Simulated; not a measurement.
# CH₅BN₂O: single points with varied inputs, part 2 of 2

Gaussian basis; the settings change from run to run. Earlier steps stand in the parts before.

### Step 7. wB97X-V/6-31G*

Options: charge +1, multiplicity 2, density fitting with def2-universal-jkfit.

File in.yaml:

```yaml
crystal:
  periodic: [false, false, false]
  atoms:
    - {symbol: N, position_ang: [-1.544683, -0.061184, -0.719965]}
    - {symbol: C, position_ang: [-0.479226, -0.358007, -0.074912]}
    - {symbol: N, position_ang: [-0.356283, -1.588751, 0.510535]}
    - {symbol: B, position_ang: [0.735355, 0.631553, 0.136898]}
    - {symbol: O, position_ang: [0.595159, 1.880940, -0.347446]}
    - {symbol: H, position_ang: [-1.487450, 0.900728, -1.044426]}
    - {symbol: H, position_ang: [-1.043815, -2.285566, 0.272892]}
    - {symbol: H, position_ang: [0.553241, -1.913462, 0.781659]}
    - {symbol: H, position_ang: [1.751308, 0.299646, 0.691182]}
    - {symbol: H, position_ang: [1.359495, 2.442904, -0.203618]}
basis:
  gaussian: {orbitals: "6-31G*", fitting: {mean_field: def2-universal-jkfit}}
total_charge: 1
magnetization: {spin_polarized: true, initial_magnetization: 1}
hamiltonian: {xc: {name: wB97X-V}}
output: {forces: true}
```

Launch:

```
dft run in.yaml --threads 2 --pin off --events-out ev --progress --plain --max-ram 4352MiB
```

The program printed, shortened:

```text
Functional definition: wB97X-V
  name "wB97X-V"
  cite "Mardirossian & Head-Gordon, Phys. Chem. Chem. Phys. 16, 9904 (2014) doi:10.1039/C3CP54374A"
  cite "Becke, J. Chem. Phys. 107, 8554 (1997) doi:10.1063/1.475007"
  cite "Vydrov & Van Voorhis, J. Chem. Phys. 133, 244103 (2010) doi:10.1063/1.3521275"
[...]
      + integral(e_c_pw_opposite_spin*poly(b97_u_opposite, cos0, cos1)) + vv10(b, c)
471 factors; integrals over basis functions are off by at most 4.8e-2 eV
471 factors; integrals over basis functions are off by at most 3.2e-7 eV
[...]
mean field -6811.44139906 eV, -250.3158544547 hartree, gradient 7.4e-6 eV, S^2 0.787723; 2 other end points of the search recorded, 0 dependent functions left out
[...]
reference -6811.44139799 eV, -250.3158544153 hartree; 19, 18 occupied and 66, 67 virtual orbitals, 471 factors
Total energy: -6811.44139799 eV, -250.3158544153 hartree
Atom 0 at    -1.544683    -0.061184    -0.719965 Å, force    -2.798092    -0.439018    -0.905940 eV/Å
Atom 1 at    -0.479226    -0.358007    -0.074912 Å, force     2.838052    -1.018600     2.235121 eV/Å
Atom 2 at    -0.356283    -1.588751     0.510535 Å, force    -0.740405     1.492852    -2.105475 eV/Å
Atom 3 at     0.735355     0.631553     0.136898 Å, force     1.461347     1.216358     0.245412 eV/Å
Atom 4 at     0.595159     1.880940    -0.347446 Å, force    -0.862119    -1.101466    -0.020960 eV/Å
Atom 5 at    -1.487450     0.900728    -1.044426 Å, force    -0.042893     0.462688    -0.388532 eV/Å
Atom 6 at    -1.043815    -2.285566     0.272892 Å, force    -0.733746    -0.620665     0.187158 eV/Å
Atom 7 at     0.553241    -1.913462     0.781659 Å, force     0.694790    -0.176875     0.723247 eV/Å
Atom 8 at     1.751308     0.299646     0.691182 Å, force    -0.239336    -0.215213    -0.025769 eV/Å
Atom 9 at     1.359495     2.442904    -0.203618 Å, force     0.422402     0.399939     0.055737 eV/Å
Dipole moment:     0.347596    -0.552265     0.239962 e Å
```

Run time: 14 s. Hardware: 2 threads of Arm Neoverse V1, shared host.

Largest force 3.753 eV/Å, ⟨S²⟩ 0.788.

### Step 8. B97M-V/def2-SVP

Changes to in.yaml since step 7:

```diff
@@ -14,6 +14,4 @@
 basis:
-  gaussian: {orbitals: "6-31G*", fitting: {mean_field: def2-universal-jkfit}}
-total_charge: 1
-magnetization: {spin_polarized: true, initial_magnetization: 1}
-hamiltonian: {xc: {name: wB97X-V}}
+  gaussian: {orbitals: def2-SVP}
+hamiltonian: {xc: {name: B97M-V}}
 output: {forces: true}
```

Launched as before.

The program printed, shortened:

```text
Functional definition: B97M-V
  name "B97M-V"
  cite "Mardirossian & Head-Gordon, J. Chem. Phys. 142, 074111 (2015) doi:10.1063/1.4907719"
  cite "Becke, J. Chem. Phys. 107, 8554 (1997) doi:10.1063/1.475007"
  cite "Vydrov & Van Voorhis, J. Chem. Phys. 133, 244103 (2010) doi:10.1063/1.3521275"
  # Of w^i u^j: cxij and so on, Table III.
[...]
  gx(w, u) = cx00 + cx01*u + cx02*u^2 + (cx10 + cx11*u)*w
  gss(w, u) = css00 + css02*u^2 + css10*w + (css32*w^3 + css42*w^4)*u^2
  gos(w, u) = cos00 + cos01*u + cos03*u^3 + cos10*w + cos32*w^3*u^2
[...]
      + integral(e_c_pw_mod_opposite_spin*gos(b97_w_opposite, b97_u_opposite)) + vv10(b, c)
1089 factors; their error is unknown
[...]
mean field -6816.55948502 eV, -250.5039406445 hartree, gradient 4.0e-5 eV, S^2 0.000000; 0 other end points of the search recorded, 0 dependent functions left out
[...]
Atom 0 at    -1.544683    -0.061184    -0.719965 Å, force    -0.376859    -0.065733    -0.178776 eV/Å
Atom 1 at    -0.479226    -0.358007    -0.074912 Å, force     0.384099     0.078114     0.118690 eV/Å
Atom 2 at    -0.356283    -1.588751     0.510535 Å, force    -0.050217     0.099846     0.099435 eV/Å
Atom 3 at     0.735355     0.631553     0.136898 Å, force    -0.234451     0.062568    -0.100159 eV/Å
Atom 4 at     0.595159     1.880940    -0.347446 Å, force    -0.025162    -0.019766    -0.009966 eV/Å
Atom 5 at    -1.487450     0.900728    -1.044426 Å, force     0.067907     0.106644     0.004980 eV/Å
Atom 6 at    -1.043815    -2.285566     0.272892 Å, force    -0.075223    -0.110517    -0.042969 eV/Å
Atom 7 at     0.553241    -1.913462     0.781659 Å, force     0.108033    -0.064578    -0.001730 eV/Å
Atom 8 at     1.751308     0.299646     0.691182 Å, force     0.209941    -0.067815     0.108054 eV/Å
Atom 9 at     1.359495     2.442904    -0.203618 Å, force    -0.008069    -0.018763     0.002441 eV/Å
Dipole moment:     0.700431     0.098181     0.170642 e Å
```

Run time: 7 s. Hardware: 2 threads of Arm Neoverse V1, shared host.

Largest force 0.422 eV/Å, dipole 3.49 D.

### Step 9. rPW86-PBE/def2-mTZVP

This run has atoms shaken by 0.03 Å, D3(BJ) dispersion.

File in.yaml:

```yaml
crystal:
  periodic: [false, false, false]
  atoms:
    - {symbol: N, position_ang: [-1.511820, -0.065811, -0.703421]}
    - {symbol: C, position_ang: [-0.531852, -0.374632, -0.074538]}
    - {symbol: N, position_ang: [-0.377690, -1.609514, 0.506215]}
    - {symbol: B, position_ang: [0.748953, 0.679022, 0.170545]}
    - {symbol: O, position_ang: [0.577395, 1.866312, -0.338717]}
    - {symbol: H, position_ang: [-1.418346, 0.896118, -1.065639]}
    - {symbol: H, position_ang: [-1.014629, -2.301371, 0.243000]}
    - {symbol: H, position_ang: [0.528408, -1.941630, 0.771299]}
    - {symbol: H, position_ang: [1.735889, 0.260096, 0.640597]}
    - {symbol: H, position_ang: [1.388723, 2.449242, -0.121470]}
basis:
  gaussian: {orbitals: def2-mTZVP}
hamiltonian: {xc: {name: rPW86-PBE}, dispersion: d3bj}
output: {forces: true}
```

The command is unchanged.

The program printed, shortened:

```text
Functional definition: rPW86-PBE
  name "rPW86-PBE"
  cite "Murray, Lee & Langreth, J. Chem. Theory Comput. 5, 2754 (2009) doi:10.1021/ct900365q"
  cite "Perdew, Burke & Ernzerhof, Phys. Rev. Lett. 77, 3865 (1996) doi:10.1103/PhysRevLett.77.3865"
  parent pbe
[...]
1006 factors; their error is unknown
[...]
mean field -6838.60381892 eV, -251.3140549733 hartree, gradient 2.6e-5 eV, S^2 0.000000; 0 other end points of the search recorded, 0 dependent functions left out
[...]
reference -6838.60392589 eV, -251.3140589043 hartree; 19, 19 occupied and 96, 96 virtual orbitals, 1006 factors
Total energy: -6838.78136756 eV, -251.3205797652 hartree
Atom 0 at    -1.511820    -0.065811    -0.703421 Å, force    -5.490579     1.831490    -3.739366 eV/Å
Atom 1 at    -0.531852    -0.374632    -0.074538 Å, force     6.657526    -0.036984     3.380569 eV/Å
Atom 2 at    -0.377690    -1.609514     0.506215 Å, force     0.602532     0.719025     0.780317 eV/Å
Atom 3 at     0.748953     0.679022     0.170545 Å, force    -1.437543    -3.862315     0.202349 eV/Å
Atom 4 at     0.577395     1.866312    -0.338717 Å, force     1.563070     3.604188    -0.141872 eV/Å
Atom 5 at    -1.418346     0.896118    -1.065639 Å, force    -0.328628    -0.169142     0.104063 eV/Å
Atom 6 at    -1.014629    -2.301371     0.243000 Å, force    -1.338354    -1.450432    -0.524067 eV/Å
Atom 7 at     0.528408    -1.941630     0.771299 Å, force     0.537845    -0.008213     0.108059 eV/Å
Atom 8 at     1.735889     0.260096     0.640597 Å, force     0.757651     0.121418     0.493425 eV/Å
Atom 9 at     1.388723     2.449242    -0.121470 Å, force    -1.523521    -0.749036    -0.663476 eV/Å
Dipole moment:     0.782993     0.185075     0.180487 e Å
```

It took 4.6 s on 2 threads of Arm Neoverse V1, shared host.

Largest force 7.467 eV/Å, dipole 3.96 D.

### Step 10. SVWN5/aug-cc-pVDZ

This run has finite nuclei, the search for lower states set to full.

File in.yaml:

```yaml
crystal:
  periodic: [false, false, false]
  atoms:
    - {symbol: N, position_ang: [-1.544683, -0.061184, -0.719965]}
    - {symbol: C, position_ang: [-0.479226, -0.358007, -0.074912]}
    - {symbol: N, position_ang: [-0.356283, -1.588751, 0.510535]}
    - {symbol: B, position_ang: [0.735355, 0.631553, 0.136898]}
    - {symbol: O, position_ang: [0.595159, 1.880940, -0.347446]}
    - {symbol: H, position_ang: [-1.487450, 0.900728, -1.044426]}
    - {symbol: H, position_ang: [-1.043815, -2.285566, 0.272892]}
    - {symbol: H, position_ang: [0.553241, -1.913462, 0.781659]}
    - {symbol: H, position_ang: [1.751308, 0.299646, 0.691182]}
    - {symbol: H, position_ang: [1.359495, 2.442904, -0.203618]}
basis:
  gaussian: {orbitals: aug-cc-pVDZ, nuclear_model: gaussian}
hamiltonian: {xc: {name: SVWN5}}
scf: {lower_state_search: full}
```

Launched as before.

The program printed:

```text
Functional definition: SVWN5
  name "SVWN5"
  cite "Dirac, Proc. Camb. Phil. Soc. 26, 376 (1930) doi:10.1017/S0305004100016108"
  cite "Slater, Phys. Rev. 81, 385 (1951) doi:10.1103/PhysRev.81.385"
  cite "Vosko, Wilk & Nusair, Can. J. Phys. 58, 1200 (1980) doi:10.1139/p80-159"
  exchange = slater_x
  correlation = vwn5_c
1380 factors; their error is unknown
mean field evaluation 1: about -6750.7853 eV, gradient 8.9e1 eV
mean field evaluation 2: about -6617.8509 eV, gradient 2.0e2 eV
mean field evaluation 4: about -6764.8093 eV, gradient 3.4e1 eV
mean field evaluation 8: about -6767.3182 eV, gradient 5.9e-1 eV
mean field evaluation 16: about -6767.2778 eV, gradient 4.1e-4 eV
mean field evaluation 32: about -6721.8409 eV, gradient 6.8e1 eV
mean field -6767.27782179 eV, -248.6928729251 hartree, gradient 1.7e-5 eV, S^2 0.000000; 0 other end points of the search recorded, 0 dependent functions left out
reference -6767.27789601 eV, -248.6928756526 hartree; 19, 19 occupied and 141, 141 virtual orbitals, 1380 factors
Total energy: -6767.27789601 eV, -248.6928756526 hartree
```

It took 1.9 s on 2 threads of Arm Neoverse V1, shared host.

### Step 11. All runs side by side

```
               level  charge  multiplicity              geometry  functions  energy (eV)   time
     B97M-V/def2-SVP       0             3               relaxed         95    -6813.067   31 s
       PBE/6-31++G**       0             3  shaken, point charge        125    -6811.907  8.5 s
     B3LYP/6-31++G**       0             1               relaxed        125    -6823.531  2.4 s
    HSE06/def2-mTZVP       0             1                shaken        115    -6810.823  4.1 s
 r2SCAN50/cc-pVTZ-DK      -1             2               relaxed        220    -6822.720   12 s
      wB97X-V/6-31G*       1             2               relaxed         85    -6811.441   14 s
     B97M-V/def2-SVP       0             1               relaxed         95    -6816.560    7 s
rPW86-PBE/def2-mTZVP       0             1                shaken        115    -6838.781  4.6 s
   SVWN5/aug-cc-pVDZ       0             1               relaxed        160    -6767.278  1.9 s
```

### Step 12. Summary of results

What follows sums up all 2 parts.

| quantity | value |
| --- | --- |
| runs | 9 |
| quickest | SVWN5/aug-cc-pVDZ, 1.9 s |
| slowest | B97M-V/def2-SVP, 31 s |
| spread of total energies, same state and geometry | 56.3 eV |

B97M-V/def2-SVP took 16 times as long as SVWN5/aug-cc-pVDZ. The jobs differ in tasks and options as well as level. Total energies at one charge and spin differ by 56 eV between levels, so only differences within one level mean anything. At the PBE0-D4/def2-TZVP geometry and in the same state, runs without warnings or point charges leave forces up to 0.42 eV/Å (B97M-V/def2-SVP), against 36.3 eV/Å where the atoms were moved.
